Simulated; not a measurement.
**Ba (Pm-3m): equation of state with a fit, by script**

The task is an equation of state with a fit, for Ba (Pm-3m).

This is Ba in the simple cubic structure; at room conditions it is bcc.

Computed with the Python package of the program. Level of theory: DFT r2SCAN, plane waves, PAW.

### Step 1. The system

The structure is cubic, space group Pm-3m (No. 221). Conventional cell: a = 3.918 Å, b = 3.918 Å, c = 3.918 Å, α = 90.00°, β = 90.00°, γ = 90.00°. Ba (site symmetry m-3m) is surrounded by 6 Ba at 3.92 Å.

No structure file is read: the coordinates are typed or built in the script.

### Step 2. The code

The input, eos_ba.py:

```python
'''Bulk modulus of Ba from an E(V) curve.'''

import warnings

import dft as az
from ase.eos import EquationOfState
from ase.units import GPa
import numpy as np

vectors0 = np.array([
    [3.917718, 0.0, 0.0],
    [0.0, 3.917718, 0.0],
    [0.0, 0.0, 3.917718],
])
sites = [
    ('Ba', (0.0, 0.0, 0.0)),
]


def make_crystal(cell):
    crystal = az.Crystal(lattice=az.Lattice.of(cell))
    for symbol, position in sites:
        crystal = crystal.atom(symbol, position)
    return crystal

warnings.simplefilter('ignore', az.DeckWarning)

# uniform scaling of the cell
volumes, energies = [], []
for scale in np.linspace(0.94, 1.06, 7):
    cell = vectors0 * scale ** (1 / 3)
    calculation = (
        make_crystal(cell).calculation()
        .functional('r2SCAN')
        .pseudopotentials('paw')
        .occupations('fermi_dirac')
        .basis(600)
        .kpoints(7, 7, 7)
    )
    r = calculation.run(threads=1).report
    volumes.append(abs(np.linalg.det(cell)) / len(sites))
    energies.append(r['free_energy_ev'] / len(sites))
    print(f'V = {volumes[-1]:8.4f} A^3/atom  F = {energies[-1]:.5f} eV/atom')

eos = EquationOfState(volumes, energies, eos='murnaghan')
v0, e0, bulk = eos.fit()
print(f'V0 = {v0:.4f} A^3/atom, E0 = {e0:.5f} eV/atom, B = {bulk / GPa:.1f} GPa')
```

### Step 3. The calls as engine input

The package turns the script's settings into the engine's input (first run):

```yaml
crystal:
  lattice:
    - [3.837742130664912, 0.0, 0.0]
    - [0.0, 3.837742130664912, 0.0]
    - [0.0, 0.0, 3.837742130664912]
  atoms:
    - { symbol: Ba, position: [0.0, 0.0, 0.0] }
basis:
  ecutwfc: 600.0
kpoints:
  mp_grid:
    grid: [7, 7, 7]
hamiltonian:
  xc: r2scan
  pseudopotentials:
    kind: paw
scf:
  occupations:
    method: fermi_dirac
```

### Step 4. Launch

Launch:

```sh
> python eos_ba.py
```

What it wrote:

```text
V =  56.5233 A^3/atom  F = -5964.22722 eV/atom
V =  57.7259 A^3/atom  F = -5964.23053 eV/atom
V =  58.9285 A^3/atom  F = -5964.23247 eV/atom
V =  60.1312 A^3/atom  F = -5964.23313 eV/atom
V =  61.3338 A^3/atom  F = -5964.23260 eV/atom
V =  62.5364 A^3/atom  F = -5964.23096 eV/atom
V =  63.7390 A^3/atom  F = -5964.22832 eV/atom
V0 = 60.1813 A^3/atom, E0 = -5964.23312 eV/atom, B = 7.9 GPa
```

It took 10 s on 1 thread of Intel Xeon 6975P-C (Granite Rapids), shared host; peak memory 0.49 GiB.

### Step 5. What changed from run to run

The engine's inputs for some of the other runs:

Run 3, against run 1:

```diff
@@ -3,3 +3,3 @@
-    - [3.837742130664912, 0.0, 0.0]
-    - [0.0, 3.837742130664912, 0.0]
-    - [0.0, 0.0, 3.837742130664912]
+    - [3.8914237983444515, 0.0, 0.0]
+    - [0.0, 3.8914237983444515, 0.0]
+    - [0.0, 0.0, 3.8914237983444515]
```

Run 4, against run 1:

```diff
@@ -3,3 +3,3 @@
-    - [3.837742130664912, 0.0, 0.0]
-    - [0.0, 3.837742130664912, 0.0]
-    - [0.0, 0.0, 3.837742130664912]
+    - [3.917718, 0.0, 0.0]
+    - [0.0, 3.917718, 0.0]
+    - [0.0, 0.0, 3.917718]
```

Run 7, against run 1:

```diff
@@ -3,3 +3,3 @@
-    - [3.837742130664912, 0.0, 0.0]
-    - [0.0, 3.837742130664912, 0.0]
-    - [0.0, 0.0, 3.837742130664912]
+    - [3.99455550743432, 0.0, 0.0]
+    - [0.0, 3.99455550743432, 0.0]
+    - [0.0, 0.0, 3.99455550743432]
```

### Step 6. What each run gave

One row for each of the 7 runs:

```csv
run,volume (Å³/atom),energy from run 4 (meV/atom),SCF cycles,CPU time (s)
1,56.523,5.91,6,1.1
2,57.726,2.60,6,1.1
3,58.929,0.66,6,1.1
4,60.131,0.00,6,1.1
5,61.334,0.53,6,1.2
6,62.536,2.16,6,1.8
7,63.739,4.81,6,1.7
```

Energies are free energies F = E - TS of the smeared occupations. 

### Step 7. Outcome

| quantity | value |
| --- | --- |
| runs compared | 7 |
| range of energy | 5.91 meV/atom |
| lowest point, volume (Å³/atom) | 60.131 |
| equilibrium volume (fit) | 60.18 Å³/atom |
| bulk modulus (fit) | 8 GPa |

**Reading.** A third-order Birch-Murnaghan fit through the 7 points (the script's own form differs a little) has its minimum at 60.18 Å³ an atom, 0.1 % above the typed cell, with a bulk modulus of 8 GPa and dB/dP = 2.8. From that minimum the energy rises by 5.9 meV an atom on the compressed side and 4.8 meV on the expanded side. This isn't the structure that Ba takes at ambient conditions. 
